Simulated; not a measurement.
**Si (silicon supercell): relaxing the atoms and single point**

Aim: for Si (silicon supercell), 3 runs in a chain (relaxing the atoms and single point).

Program: an electronic-structure code. Level of theory: DFT PBE, scalar-relativistic, plane waves, PAW, and further levels as typed in the inputs. These are calculated values, not measurements.

**Experimental background.**

Silicon, diamond-cubic phase (Si-I, Fd-3m): measured properties

Q: What are the lattice dimensions?
A: X-ray diffraction at room temperature on 99.999% pure silicon compressed in helium gives a zero-pressure volume of 20.021 ± 0.001 Å³ per atom from a Vinet fit [2]. A Birch–Murnaghan fit to the same data gives about 0.01 Å³ less [2], so the choice of equation outweighs the quoted error. EXAFS on a reference crystal gives a Si–Si distance of 2.355 ± 0.003 Å [8]. A static calculation omits zero-point expansion, which enlarges the volume by roughly 0.5%; thermal expansion up to room temperature adds much less.

Q: How stiff is the crystal?
A: Phonon imaging of an undoped [100] platelet at ambient conditions gives C₁₁ = 165.7, C₁₂ = 63.9 and C₄₄ = 79.5 GPa, from a fit that leaves out the undetected fast transverse mode [6]. At 7.75 GPa the constants are 196.9, 104 and 80 GPa [6]. The ambient set implies a bulk modulus near 98 GPa, the usual value. The Vinet fit gives 101.5 ± 0.3 GPa with a pressure derivative of 3.43 ± 0.05 [2]; this derivative is unusually low (about 4.2 is usual), and since the two parameters are correlated, they are best used together. For the third-order combination C₁₁₁ + 2C₁₁₂, phonon imaging gives −1860 GPa, beside −1854 and −1729 GPa quoted from earlier experiments [6].

Q: What is the band gap?
A: The indirect optical gap is 1.1230 ± 0.0023 eV at 293 K, measured by transmittance on a non-irradiated, high-resistivity phosphorus-doped crystal [1]. It is the intercept of a straight line fitted to the square root of the absorption coefficient between 1.2 and 1.3 eV [1], so it still contains phonon and exciton energies. Electron–phonon coupling places the gap below that of a static lattice: zero-point motion lowers it by roughly 0.06 eV, and warming to room temperature by roughly another 0.05 eV.

Q: What other spectroscopic values are there?
A: Second-derivative ellipsometry at room temperature places the E₁ and E₂ critical points at 3.4 and 4.3 eV; the silicon wafer lay under a suboxide layer, and the source assigns both features to the wafer [4]. The refractive index, derived from reflectance, is 3.476 ± 0.014 at 1543 nm and 3.441 ± 0.025 at 2140 nm [3]. At 2504 and 3011 nm it is 3.31 and 3.30, each ± 0.16 [3]; this apparent drop lies within the error and should not be read as dispersion. The Raman line of a silicon substrate beneath ReS₂ lies at 520.7 cm⁻¹ at room temperature [5]. In photoemission from clean p-type Si(100), the Si 2p level lies 98.90 ± 0.05 eV below the valence-band edge, which was found by linear extrapolation [7].

Q: Up to what pressure does this phase persist?
A: On compression in helium at room temperature, diffraction peaks of the β-tin and Imma phases appear at 13.1 GPa, alongside those of the diamond phase [2]. This is an onset on loading, and the equilibrium transition pressure may be lower.

Sources

[1] "Influence of radiation damage on the absorption of near-infrared light in silicon" (2019, arXiv:1905.03874)
[2] "Quasi-hydrostatic equation of state of silicon up to 1 megabar at ambient temperature" (2019, doi:10.1038/s41598-019-51931-1)
[3] "Tunable Optical Coherence Tomography in the Infrared Range Using Visible Photons" (2017, arXiv:1710.02343)
[4] "Investigation of physical and electrical properties of a suboxide layer at Si/Si-hexafluoride interface" (2024, doi:10.1038/s41598-024-63377-1)
[5] "Raman vibrational spectra of bulk to monolayer ReS2 with lower symmetry" (2015, arXiv:1502.02835)
[6] "Equation of State, Stability, Anisotropy and Nonlinear Elasticity of Diamond-Cubic (ZB) Silicon by Phonon Imaging at High Pressure" (2010, arXiv:1007.2730)
[7] "Effects of Annealing Ambient on the Characteristics of LaAlO3 Films Grown by Atomic Layer Deposition" (2017, doi:10.1186/s11671-017-1889-z)
[8] "High resolution scanning tunnelling microscopy and extended x-ray-absorption fine structure study of the (533) silicide structure on Cu(001)" (2013, arXiv:1308.2076)

The runs below aren't set against these values.

## 1. The system as given

The structure is cubic, space group Fd-3m (No. 227). Conventional cell: a = 5.431 Å, b = 5.431 Å, c = 5.431 Å, α = 90.00°, β = 90.00°, γ = 90.00°. Around Si (site symmetry -43m) lie 4 Si at 2.35 Å.

As a file:

```
CELL_PARAMETERS angstrom
10.86200 0.00000 0.00000
0.00000 10.86200 0.00000
0.00000 0.00000 10.86200
ATOMIC_POSITIONS crystal
Si 0.00000 0.00000 0.00000
Si 0.12500 0.12500 0.12500
Si 0.12500 0.87500 0.87500
Si 0.87500 0.12500 0.87500
Si 0.87500 0.87500 0.12500
Si 0.00000 0.25000 0.25000
Si 0.00000 0.25000 0.75000
Si 0.00000 0.75000 0.25000
Si 0.00000 0.75000 0.75000
Si 0.25000 0.00000 0.25000
Si 0.25000 0.00000 0.75000
Si 0.75000 0.00000 0.25000
Si 0.75000 0.00000 0.75000
Si 0.25000 0.25000 0.00000
Si 0.25000 0.75000 0.00000
Si 0.75000 0.25000 0.00000
Si 0.75000 0.75000 0.00000
Si 0.12500 0.12500 0.62500
Si 0.12500 0.62500 0.12500
Si 0.62500 0.12500 0.12500
Si 0.12500 0.37500 0.87500
Si 0.12500 0.87500 0.37500
Si 0.62500 0.87500 0.87500
Si 0.37500 0.12500 0.87500
Si 0.87500 0.12500 0.37500
Si 0.87500 0.62500 0.87500
Si 0.37500 0.87500 0.12500
Si 0.87500 0.37500 0.12500
Si 0.87500 0.87500 0.62500
Si 0.00000 0.00000 0.50000
Si 0.00000 0.50000 0.00000
Si 0.50000 0.00000 0.00000
Si 0.12500 0.62500 0.62500
Si 0.62500 0.12500 0.62500
Si 0.62500 0.62500 0.12500
Si 0.12500 0.37500 0.37500
Si 0.62500 0.37500 0.87500
Si 0.62500 0.87500 0.37500
Si 0.37500 0.12500 0.37500
Si 0.37500 0.62500 0.87500
Si 0.87500 0.62500 0.37500
Si 0.37500 0.37500 0.12500
Si 0.37500 0.87500 0.62500
Si 0.87500 0.37500 0.62500
Si 0.50000 0.25000 0.25000
Si 0.50000 0.25000 0.75000
Si 0.50000 0.75000 0.25000
Si 0.50000 0.75000 0.75000
Si 0.25000 0.50000 0.25000
Si 0.25000 0.50000 0.75000
Si 0.75000 0.50000 0.25000
Si 0.75000 0.50000 0.75000
Si 0.25000 0.25000 0.50000
Si 0.25000 0.75000 0.50000
Si 0.75000 0.25000 0.50000
Si 0.75000 0.75000 0.50000
Si 0.62500 0.62500 0.62500
Si 0.62500 0.37500 0.37500
Si 0.37500 0.62500 0.37500
Si 0.37500 0.37500 0.62500
Si 0.00000 0.50000 0.50000
Si 0.50000 0.00000 0.50000
Si 0.50000 0.50000 0.00000
Si 0.50000 0.50000 0.50000
```

## 2. Relaxing the atoms: Si (silicon supercell), no spin

Input file input.yaml:

```yaml
crystal:
  lattice:
    - [10.862, 0.0, 0.0]
    - [0.0, 10.862, 0.0]
    - [0.0, 0.0, 10.862]
  atoms:
    - { symbol: Si, position: [0.0, 0.0, 0.0] }
    - { symbol: Si, position: [0.125, 0.125, 0.125] }
    - { symbol: Si, position: [0.125, 0.875, 0.875] }
    - { symbol: Si, position: [0.875, 0.125, 0.875] }
    - { symbol: Si, position: [0.875, 0.875, 0.125] }
    - { symbol: Si, position: [0.0, 0.25, 0.25] }
    - { symbol: Si, position: [0.0, 0.25, 0.75] }
    - { symbol: Si, position: [0.0, 0.75, 0.25] }
    - { symbol: Si, position: [0.0, 0.75, 0.75] }
    - { symbol: Si, position: [0.25, 0.0, 0.25] }
    - { symbol: Si, position: [0.25, 0.0, 0.75] }
    - { symbol: Si, position: [0.75, 0.0, 0.25] }
    - { symbol: Si, position: [0.75, 0.0, 0.75] }
    - { symbol: Si, position: [0.25, 0.25, 0.0] }
    - { symbol: Si, position: [0.25, 0.75, 0.0] }
    - { symbol: Si, position: [0.75, 0.25, 0.0] }
    - { symbol: Si, position: [0.75, 0.75, 0.0] }
    - { symbol: Si, position: [0.125, 0.125, 0.625] }
    - { symbol: Si, position: [0.125, 0.625, 0.125] }
    - { symbol: Si, position: [0.625, 0.125, 0.125] }
    - { symbol: Si, position: [0.125, 0.375, 0.875] }
    - { symbol: Si, position: [0.125, 0.875, 0.375] }
    - { symbol: Si, position: [0.625, 0.875, 0.875] }
    - { symbol: Si, position: [0.375, 0.125, 0.875] }
    - { symbol: Si, position: [0.875, 0.125, 0.375] }
    - { symbol: Si, position: [0.875, 0.625, 0.875] }
    - { symbol: Si, position: [0.375, 0.875, 0.125] }
    - { symbol: Si, position: [0.875, 0.375, 0.125] }
    - { symbol: Si, position: [0.875, 0.875, 0.625] }
    - { symbol: Si, position: [0.0, 0.0, 0.5] }
    - { symbol: Si, position: [0.0, 0.5, 0.0] }
    - { symbol: Si, position: [0.5, 0.0, 0.0] }
    - { symbol: Si, position: [0.125, 0.625, 0.625] }
    - { symbol: Si, position: [0.625, 0.125, 0.625] }
    - { symbol: Si, position: [0.625, 0.625, 0.125] }
    - { symbol: Si, position: [0.125, 0.375, 0.375] }
    - { symbol: Si, position: [0.625, 0.375, 0.875] }
    - { symbol: Si, position: [0.625, 0.875, 0.375] }
    - { symbol: Si, position: [0.375, 0.125, 0.375] }
    - { symbol: Si, position: [0.375, 0.625, 0.875] }
    - { symbol: Si, position: [0.875, 0.625, 0.375] }
    - { symbol: Si, position: [0.375, 0.375, 0.125] }
    - { symbol: Si, position: [0.375, 0.875, 0.625] }
    - { symbol: Si, position: [0.875, 0.375, 0.625] }
    - { symbol: Si, position: [0.5, 0.25, 0.25] }
    - { symbol: Si, position: [0.5, 0.25, 0.75] }
    - { symbol: Si, position: [0.5, 0.75, 0.25] }
    - { symbol: Si, position: [0.5, 0.75, 0.75] }
    - { symbol: Si, position: [0.25, 0.5, 0.25] }
    - { symbol: Si, position: [0.25, 0.5, 0.75] }
    - { symbol: Si, position: [0.75, 0.5, 0.25] }
    - { symbol: Si, position: [0.75, 0.5, 0.75] }
    - { symbol: Si, position: [0.25, 0.25, 0.5] }
    - { symbol: Si, position: [0.25, 0.75, 0.5] }
    - { symbol: Si, position: [0.75, 0.25, 0.5] }
    - { symbol: Si, position: [0.75, 0.75, 0.5] }
    - { symbol: Si, position: [0.625, 0.625, 0.625] }
    - { symbol: Si, position: [0.625, 0.375, 0.375] }
    - { symbol: Si, position: [0.375, 0.625, 0.375] }
    - { symbol: Si, position: [0.375, 0.375, 0.625] }
    - { symbol: Si, position: [0.0, 0.5, 0.5] }
    - { symbol: Si, position: [0.5, 0.0, 0.5] }
    - { symbol: Si, position: [0.5, 0.5, 0.0] }
    - { symbol: Si, position: [0.5, 0.5, 0.5] }
scf:
  occupations: { method: fixed }
output:
  forces: true
  stress: false
kpoints:
  mp_grid: { grid: [1, 1, 1] }
hamiltonian:
  xc: pbe
relax:
  f_tol: 0.005
  max_steps: 60
```

Command:

```bash
dft run input.yaml --threads 8 --pin off --max-ram 16384MiB --backend cpu --events-out ev --progress --plain --runs-dir out
```

The program printed, shortened:

```text
Warning: RAYON_NUM_THREADS=8 ignored (pool sized by the plan → 8); use --threads N
[...]
Pseudopotentials: kind: paw
Pseudopotential: Si, paw, valence charge 4, recommended cutoff 420 eV (normal), Si.paw
Functional definition: PBE
[...]
Crystal: 64 atoms, lattice volume = 1281.532 Å³
Basis set: ecut = 420 eV, 25173 PW (Γ), exchange–correlation on 150×150×150 points (8 copies of the dense FFT grid, shifted against one another)
Bands: 192, of which v1, the nominal top of the filled ones, is band 128 counted from 1 (127 counted from 0)
Symmetry: 1536 space group operations
Space group: Fd-3m (ITA 227), of the structure as read, at distance tolerance 1.1e-4 Å
k-points: 1
[...]
SCF iter   1: F=—  HF=-40684.867509 eV  |F-HF|=—  |Δ(HF+E_count)|=         —  Δρ=2.18e-3  dr2=9.72e-2  ethr=1.77e-3  ⟨swp⟩=5.0  Hψ=671  notcnv=0  defer=58
[...]
SCF iter   6: F=-40684.844790 eV  HF=-40684.844790 eV  |F-HF|=2.41e-8  |Δ(HF+E_count)|=   2.11e-6  Δρ=1.08e-6  dr2=2.30e-8  ethr=3.91e-11  ⟨swp⟩=3.0  Hψ=628  notcnv=0
[...]
relax step   1: F+E_penalty+E_count = -40684.84479039 eV  Δ(F+E_penalty+E_count) = +0.000e0 eV  max|allowed force component| = 3.819e-24 eV/Å  Δτ_max = 0.0000 Å  (6 SCF iters, accepted)
SCF converged after 6 iterations
Free energy (F): -40684.844790 eV
[...]
E sigma→0 (E₀):  -40684.844790 eV
Fermi energy:    6.279536 eV
[...]
--- Forces (eV/Å), atoms counted from 1 ---
  atom   1  Si     0.00000000     0.00000000     0.00000000
[...]
    - { symbol: Si, position: [0.125, 0.375, 0.375] }
    - { symbol: Si, position: [0.6250000000000001, 0.375, 0.8750000000000001] }
    - { symbol: Si, position: [0.6250000000000001, 0.8750000000000001, 0.375] }
    - { symbol: Si, position: [0.375, 0.125, 0.375] }
    - { symbol: Si, position: [0.375, 0.6250000000000001, 0.8750000000000001] }
    - { symbol: Si, position: [0.8750000000000001, 0.6250000000000001, 0.375] }
    - { symbol: Si, position: [0.375, 0.375, 0.125] }
    - { symbol: Si, position: [0.375, 0.8750000000000001, 0.6250000000000001] }
    - { symbol: Si, position: [0.8750000000000001, 0.375, 0.6250000000000001] }
    - { symbol: Si, position: [0.5, 0.25, 0.25] }
    - { symbol: Si, position: [0.5, 0.25, 0.75] }
    - { symbol: Si, position: [0.5, 0.75, 0.25] }
    - { symbol: Si, position: [0.5, 0.75, 0.75] }
    - { symbol: Si, position: [0.25, 0.5, 0.25] }
    - { symbol: Si, position: [0.25, 0.5, 0.75] }
    - { symbol: Si, position: [0.75, 0.5, 0.25] }
    - { symbol: Si, position: [0.75, 0.5, 0.75] }
    - { symbol: Si, position: [0.25, 0.25, 0.5] }
    - { symbol: Si, position: [0.25, 0.75, 0.5] }
    - { symbol: Si, position: [0.75, 0.25, 0.5] }
    - { symbol: Si, position: [0.75, 0.75, 0.5] }
    - { symbol: Si, position: [0.6250000000000001, 0.6250000000000001, 0.6250000000000001] }
    - { symbol: Si, position: [0.6250000000000001, 0.375, 0.375] }
    - { symbol: Si, position: [0.375, 0.6250000000000001, 0.375] }
    - { symbol: Si, position: [0.375, 0.375, 0.6250000000000001] }
    - { symbol: Si, position: [0.0, 0.5, 0.5] }
    - { symbol: Si, position: [0.5, 0.0, 0.5] }
    - { symbol: Si, position: [0.5, 0.5, 0.0] }
    - { symbol: Si, position: [0.5, 0.5, 0.5] }
```

It took 2.3 s on 8 threads of Arm Neoverse V2, shared host; peak memory 1 GiB.

## 3. Single point

It takes the final geometry of step 2.

input.yaml: that of step 2 with these lines changed.

```diff
@@ -75,2 +75,4 @@
   stress: false
+  eigenvalues: true
+  efg: {}
 kpoints:
@@ -79,4 +81 @@
   xc: pbe
-relax:
-  f_tol: 0.005
-  max_steps: 60
```

Command:

```bash
dft run input.yaml --threads 8 --pin off --max-ram 16384MiB --backend cpu --events-out ev --progress --plain --runs-dir out
```

The program printed, shortened:

```text
Warning: RAYON_NUM_THREADS=8 ignored (pool sized by the plan → 8); use --threads N
[...]
[... 3 set-up lines as earlier in the session ...]
[...]
Crystal: 64 atoms, lattice volume = 1281.532 Å³
Basis set: ecut = 420 eV, 25173 PW (Γ), exchange–correlation on 150×150×150 points (8 copies of the dense FFT grid, shifted against one another)
Bands: 192, of which v1, the nominal top of the filled ones, is band 128 counted from 1 (127 counted from 0)
[... 2 set-up lines as earlier in the session ...]
k-points: 1
[...]
SCF iter   1: F=—  HF=-40684.868908 eV  |F-HF|=—  |Δ(HF+E_count)|=         —  Δρ=2.20e-3  dr2=9.85e-2  ethr=1.77e-3  ⟨swp⟩=5.0  Hψ=713  notcnv=0  defer=58
[...]
            electrostatic potential = -1358.597965 V   contact ρ = none
[...]
            electrostatic potential = -1358.597965 V   contact ρ = none
[...]
            electrostatic potential = -1358.597965 V   contact ρ = none
[...]
            electrostatic potential = -1358.597965 V   contact ρ = none
[...]
            electrostatic potential = -1358.597965 V   contact ρ = none
[...]
            electrostatic potential = -1358.597965 V   contact ρ = none
[...]
            electrostatic potential = -1358.597965 V   contact ρ = none
[...]
            electrostatic potential = -1358.597965 V   contact ρ = none
[...]
            electrostatic potential = -1358.597965 V   contact ρ = none
[...]
            electrostatic potential = -1358.597965 V   contact ρ = none
[...]
            electrostatic potential = -1358.597965 V   contact ρ = none
[...]
            electrostatic potential = -1358.597965 V   contact ρ = none
[...]
            electrostatic potential = -1358.597965 V   contact ρ = none
[...]
            electrostatic potential = -1358.597965 V   contact ρ = none
--- Band table (eV) ---
[...]
```

Wall time 2.8 s (8 threads of Arm Neoverse V2, shared host); peak memory 1.1 GiB.

## 4. Single point: HSE06

It takes the final geometry of step 2.

input.yaml: that of step 3 with these lines changed.

```diff
@@ -80,2 +80,2 @@
 hamiltonian:
-  xc: pbe
+  xc: hse06
```

Command:

```bash
dft run input.yaml --threads 8 --pin off --max-ram 16384MiB --backend cpu --events-out ev --progress --plain --runs-dir out
```

The program printed, shortened:

```text
Warning: RAYON_NUM_THREADS=8 ignored (pool sized by the plan → 8); use --threads N
[...]
[... 2 set-up lines as earlier in the session ...]
Functional definition: HSE06
[...]
davidson cushion auto → on  (no smearing: the cushion is to keep the highest requested band from converging to the state above it; pin scf.eigensolver.cushion to override)
Crystal: 64 atoms, lattice volume = 1281.532 Å³
Basis set: ecut = 420 eV, 25173 PW (Γ), exchange–correlation on 150×150×150 points (8 copies of the dense FFT grid, shifted against one another)
Bands: 192, of which v1, the nominal top of the filled ones, is band 128 counted from 1 (127 counted from 0)
[... 2 set-up lines as earlier in the session ...]
k-points: 1
[...]
            electrostatic potential = -1358.221158 V   contact ρ = none
[...]
            electrostatic potential = -1358.221158 V   contact ρ = none
[...]
            electrostatic potential = -1358.221158 V   contact ρ = none
[...]
            electrostatic potential = -1358.221158 V   contact ρ = none
[...]
            electrostatic potential = -1358.221158 V   contact ρ = none
[...]
            electrostatic potential = -1358.221158 V   contact ρ = none
[...]
            electrostatic potential = -1358.221158 V   contact ρ = none
[...]
            electrostatic potential = -1358.221158 V   contact ρ = none
[...]
            electrostatic potential = -1358.221158 V   contact ρ = none
[...]
            electrostatic potential = -1358.221158 V   contact ρ = none
[...]
            electrostatic potential = -1358.221158 V   contact ρ = none
[...]
            electrostatic potential = -1358.221158 V   contact ρ = none
[...]
            electrostatic potential = -1358.221158 V   contact ρ = none
[...]
            electrostatic potential = -1358.221158 V   contact ρ = none
--- Band table (eV) ---
[...]
```

Run time: 47 s. Hardware: 8 threads of Arm Neoverse V2, shared host; peak memory 2.5 GiB.

## 5. Results

```
step  level  volume (Å³/atom)  pressure (GPa)  energy above the lowest (meV/atom)  gap on the mesh (eV)   time
   2    PBE             20.02             n/a                                 0.0                   n/a  2.3 s
   3    PBE             20.02             n/a                                 0.0                  0.69  2.8 s
   4  HSE06             20.02             n/a                                 n/a                  1.31   47 s
```

Energies compare only among runs of one formula, size, charge, level and basis; each such set counts from its lowest member.

The rows set the runs side by side; convergence of the settings was not tested in this session.
